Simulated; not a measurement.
# SnPt3: stress in a strained cell, part 2 of 2

Aim: deform SnPt3 (equal xx and yy strain of +1 %) and compute stress, forces and field gradients with LAPW, PAW and all-electron datasets made for the crystal.

DFT LDA; a database cell (COD). «Crystal datasets» are all-electron PAW datasets made for this crystal. Earlier steps stand in the parts before.

### 5 Datasets made for this crystal

File input.yaml:

```yaml
crystal:
  lattice:
    - [4.04, 0.0, 0.0]
    - [0.0, 4.04, 0.0]
    - [0.0, 0.0, 4.0]
  atoms:
    - { symbol: Sn, position: [0.0, 0.0, 0.0] }
    - { symbol: Pt, position: [0.0, 0.5, 0.5] }
    - { symbol: Pt, position: [0.5, 0.0, 0.5] }
    - { symbol: Pt, position: [0.5, 0.5, 0.0] }
kpoints:
  mp_grid: { grid: [8, 8, 8] }
scf:
  occupations: { method: fermi_dirac, width: 0.05 }
hamiltonian:
  xc: lda
  pseudopotentials: { kind: all_electron, datasets: crystal }
output:
  forces: true
  stress: true
  eigenvalues: true
  efg: { contact_densities: true }
```

Run with:

```sh
$ dft run input.yaml --threads 1 --pin off --max-ram 4096MiB --backend cpu --events-out ev --progress --plain --runs-dir out
```

The program printed:

```text
hamiltonian.pseudopotentials.datasets: crystal makes datasets for this crystal and solves the spheres of its atoms anew in each pass: cutoff 260.0 eV, the density's 1040.0 eV; for an error of 0.50 meV an atom under PBE, 2.0 meV for the cell; an energy difference from a run of another recipe may be off by several times the error for the cell, under r2SCAN by more, where some 0.1 meV an atom stays at smaller errors; Sn in spheres of 1.376 Å, 14 of its electrons in bands; Pt in spheres of 1.376 Å, 10 of its electrons in bands, 8 on its site; only band paths and densities of states list, in semicore columns, the levels of the semicore shells that are solved separately: 5s of Pt, 5p of Pt
band count auto-derived: 28 (N_el = 44.0; filled up to band 22; 27 by the electrons, moments and atoms)
Sn, Pt: output.efg is read without spin–orbit coupling, which moves field gradients at and beside such atoms by some per cent and up to a factor of two; PAW files take it under magnetization.noncollinear and magnetization.spin_orbit
Engine: dft
Pseudopotentials: kind: all_electron
Pseudopotential: Sn, paw, valence charge 14, recommended cutoff 260 eV (normal), Koelling and Harmon's equation, gaussian nucleus
Pseudopotential: Pt, paw, valence charge 18, recommended cutoff 260 eV (normal), Koelling and Harmon's equation, gaussian nucleus
Functional definition: SPW92
  exchange = slater_x
  correlation = pw_c
Crystal: 4 atoms, lattice volume = 65.286 Å³
Basis set: ecut = 260 eV, 619 PW (Γ)
Bands: 28, of which v1, the nominal top of the filled ones, is band 22 counted from 1 (21 counted from 0)
Symmetry: 16 space group operations
Space group: P4/mmm (ITA 123), of the structure as read, at distance tolerance 4.0e-5 Å
k-points: 75 of 512
Non-local potential: Sn, projectors of the file, l = 0: 1, l = 1: 1, l = 2: 2
Non-local potential: Pt, projectors of the file, l = 0: 1, l = 1: 1, l = 2: 2
PAW form: soft (Blöchl's): semilocal exchange-correlation on the pseudo side does not see the compensation charge
PAW one-centre angular grid: Sn, 590 points (default); XC on its mesh's 1863 points in the sphere
PAW one-centre angular grid: Pt, 590 points (default); XC on its mesh's 1817 points in the sphere
Initial density: superposition of atomic densities (neutral atoms: chi_scale 0, normalization atom)
Initial wavefunctions: pseudopotential atomic-orbital guess
Functional: x = slater, c = lda
iter 1 solved again at ethr=1.14e-2 eV; its pass at ethr=1.00e-1 eV (dr2=5.02e0 eV) is discarded
SCF iter   1: F=—  HF=-1669986.313629 eV  |F-HF|=—  |Δ(HF+E_count)|=         —  Δρ=9.02e-2  dr2=5.37e0  ethr=1.14e-2  ⟨swp⟩=2.8  Hψ=10735  notcnv=0
preconditioner: auto → Kerker (q_TF=auto, 2.555 Å⁻¹)  [metal: Δε(μ)=0.012 eV  Ē_g=11.667 eV  σ=0.050 eV  W_gap=0.06  n_scr=18 (ndim 8)  ℏωp=30.5 eV  f_vac=0.000  D(μ)=1.55/eV (n_scr^D=6)]
SCF iter   2: F=—  HF=-1669985.357035 eV  |F-HF|=—  |Δ(HF+E_count)|=   9.57e-1  Δρ=4.74e-2  dr2=1.51e0  ethr=1.14e-2  ⟨swp⟩=2.0  Hψ=4200  notcnv=0
SCF iter   3: F=—  HF=-1669984.794561 eV  |F-HF|=—  |Δ(HF+E_count)|=   5.62e-1  Δρ=1.44e-2  dr2=1.60e-1  ethr=3.43e-3  ⟨swp⟩=3.0  Hψ=5231  notcnv=0
iter 4 solved again at ethr=3.24e-5 eV; its pass at ethr=3.63e-4 eV (dr2=1.42e-2 eV) is discarded
SCF iter   4: F=—  HF=-1669984.871029 eV  |F-HF|=—  |Δ(HF+E_count)|=   7.65e-2  Δρ=3.65e-3  dr2=1.46e-2  ethr=3.24e-5  ⟨swp⟩=2.0  Hψ=9221  notcnv=0  defer=2
SCF iter   5: F=—  HF=-1669984.867954 eV  |F-HF|=—  |Δ(HF+E_count)|=   3.07e-3  Δρ=1.28e-3  dr2=2.54e-3  ethr=3.24e-5  ⟨swp⟩=2.1  Hψ=3806  notcnv=0  defer=2
SCF iter   6: F=—  HF=-1669984.866800 eV  |F-HF|=—  |Δ(HF+E_count)|=   1.15e-3  Δρ=2.96e-4  dr2=1.12e-4  ethr=5.77e-6  ⟨swp⟩=3.0  Hψ=4775  notcnv=0  defer=2
SCF iter   7: F=—  HF=-1669984.866750 eV  |F-HF|=—  |Δ(HF+E_count)|=   4.97e-5  Δρ=1.22e-4  dr2=1.02e-5  ethr=2.55e-7  ⟨swp⟩=3.0  Hψ=4558  notcnv=0  defer=2
SCF iter   8: F=—  HF=-1669984.866747 eV  |F-HF|=—  |Δ(HF+E_count)|=   3.22e-6  Δρ=3.47e-5  dr2=1.55e-6  ethr=2.31e-8  ⟨swp⟩=3.0  Hψ=4649  notcnv=0  defer=2
SCF iter   9: F=-1669984.866746 eV  HF=-1669984.866746 eV  |F-HF|=3.75e-8  |Δ(HF+E_count)|=   8.45e-7  Δρ=8.75e-6  dr2=7.29e-8  ethr=3.53e-9  ⟨swp⟩=3.0  Hψ=4506  notcnv=0  defer=1
SCF 1 converged in 9 iterations: F = -1669984.866789 eV  dr2 = 7.29e-8
  Residual-converged pass: ⟨swp⟩=3.4  Hψ=5255  notcnv=0  max |occ|·‖R‖ = 6.6e-6 eV (tolerance 6.7e-6 eV)  dr2=7.21e-8  dr2_onsite=5.10e-8  max |Δocc| = 1.9e-10
SCF converged after 9 iterations
Free energy (F): -1669984.866789 eV
Harris-Foulkes:  -1669984.866789 eV  (|F-HF|=3.75e-8)
Internal energy: -1669984.856503 eV  (E = F + TS)
E sigma→0 (E₀):  -1669984.861646 eV
Entropy (-TS):   -0.010286 eV (-2.572 meV/atom)
Past the cutoff: the bands carry plane waves up to 1.75 times it, of which those up to 1.5 times it add -0.000533 eV an atom, each by itself; the spheres take 0.000591 eV an atom off the energy for waves past 1.75 times it
By the cutoff:   a pressure is off by up to 0.011 GPa (1.2 times the spheres' own share and the shells' term, over an atom's volume, and 0.004 GPa: a bound that held against runs at twice the plane waves)
Past the cutoffs: a stress includes 0.0019 GPa for waves and charges beyond them, in addition to the slope of what the spheres take
In the spheres:  the bands' charges fall short by 1.2e-6 e at most (sound up to 1e-3), those of shells solved beside the bands by 5.0e-7 e (sound up to 5e-4)
Fermi energy:    25.838219 eV
--- Per-component energies (eV) ---
  The terms above E_closure are by the made datasets' own strengths, without shells solved beside the bands.
--- Forces (eV/Å), atoms counted from 1 ---
  atom   1  Sn    -0.00000000     0.00000000     0.00000000
  atom   2  Pt     0.00000000    -0.00000000     0.00000000
  atom   3  Pt     0.00000000     0.00000000     0.00000000
  atom   4  Pt     0.00000000     0.00000000     0.00000000
  max |Σ_I F_I| component: 2.21e-29 eV/Å
--- Stress (GPa, compression-positive) ---
       -8.169707       0.000000       0.000000
        0.000000      -8.169707       0.000000
        0.000000       0.000000      -7.133714
  P = ⅓ Tr σ = -7.8244 GPa (-78.244 kbar)
  It holds what live shells' own plane waves past their cutoff add
--- PAW observables at the nuclei: V_zz in 10²¹ V/m², potentials from the cell's mean, atoms counted from 1 ---
  atom   1  Sn V_zz =    -0.410933   η = 0.0000   by run symmetry: allowed
            electrostatic potential = -8182.130770 V   contact ρ = 1231287.916723 e/Å³
  atom   2  Pt V_zz =   -15.397150   η = 0.0635   by run symmetry: allowed
            electrostatic potential = -16120.209134 V   contact ρ = 12031128.051324 e/Å³
  atom   3  Pt V_zz =   -15.397150   η = 0.0635   by run symmetry: allowed
            electrostatic potential = -16120.209134 V   contact ρ = 12031128.051330 e/Å³
  atom   4  Pt V_zz =   -15.909189   η = 0.0000   by run symmetry: allowed
            electrostatic potential = -16120.228163 V   contact ρ = 12031126.274572 e/Å³
--- Band table (eV; the first three rows and the last of 75) ---
  k-point 0: bands = ["4.0129", "4.0135", "4.0257", "4.0257", "4.0291", "13.9641", "18.8407", "20.2252", "20.2536", "20.3139", "20.3139", "20.3159", "23.2679", "23.2679", "23.3229", "24.5706", "24.5706", "24.5891", "24.6810", "24.7203", "25.4512", "25.9104", "25.9923", "25.9923", "28.5035"]
  k-point 1: bands = ["4.0158", "4.0192", "4.0278", "4.0278", "4.0295", "14.1394", "18.9517", "20.1122", "20.3591", "20.3624", "20.3624", "20.3779", "22.9004", "22.9004", "23.2411", "23.8926", "24.5823", "24.6496", "24.6496", "24.6654", "25.2889", "25.9109", "26.2900", "26.2900", "28.8383"]
  k-point 2: bands = ["4.0213", "4.0305", "4.0328", "4.0328", "4.0345", "14.6499", "19.0615", "19.7504", "20.4734", "20.4737", "20.4737", "20.8122", "22.4319", "22.4319", "22.9564", "23.0356", "24.2389", "24.2633", "24.2633", "24.4974", "24.8846", "25.9122", "27.3334", "27.3334", "28.3955"]
  k-point 74: bands = ["4.0098", "4.0098", "4.0139", "4.0690", "4.0723", "16.3124", "19.5909", "19.5909", "19.5962", "21.9201", "21.9873", "21.9873", "22.3924", "22.4373", "22.4373", "23.2859", "23.2859", "23.3068", "23.7732", "23.8476", "25.1435", "25.5141", "25.5141", "25.5571", "26.6065"]
```

Run time: 24 s. Hardware: 1 thread of Arm Neoverse V2, shared host; peak memory 0.88 GiB.

In short: pressure -7.82 GPa; no gap; Vzz Sn1 -0.41 (η = 0.00), Pt2 -15.40 (η = 0.06), Pt4 -15.91 (η = 0.00) (10²¹ V/m²).

### 6 Stress and forces compared

Stress (GPa, compression positive):

```tsv
method	xx	yy	zz	yz	xz	xy
LAPW	-8.17	-8.17	-7.14	0.00	0.00	0.00
PAW	-8.17	-8.17	-7.14	0.00	0.00	0.00
crystal datasets	-8.17	-8.17	-7.13	0.00	0.00	0.00
```

```
          method  pressure (GPa)  Vzz Sn1 (10²¹ V/m²)  Vzz Pt2 (10²¹ V/m²)  Vzz Pt4 (10²¹ V/m²)  SCF cycles, all passes
            LAPW           -7.83                    –                    –                    –                      12
             PAW           -7.83                -0.41               -15.02               -15.51                       6
crystal datasets           -7.82                -0.41               -15.40               -15.91                       9
```

### 7 Summary of results

This closing draws on all 2 parts.

| quantity | value |
| --- | --- |
| pressure | LAPW -7.83, PAW -7.83, crystal datasets -7.82 GPa |
| largest shear or deviatoric stress (LAPW) | 0.69 GPa |

In words: The largest part of the stress beyond the pressure is 0.69 GPa in size, in the zz component; the atoms are carried along and not relaxed. No run of the undeformed cell stands beside it, so the pressure holds what the given cell had before the change. PAW: stress within 0.01 GPa of LAPW. Crystal datasets: stress within 0.01 GPa of LAPW. Spin-orbit coupling is left out, though the cell holds Pt; in elements this heavy it can shift bands and gaps by tenths of an eV.
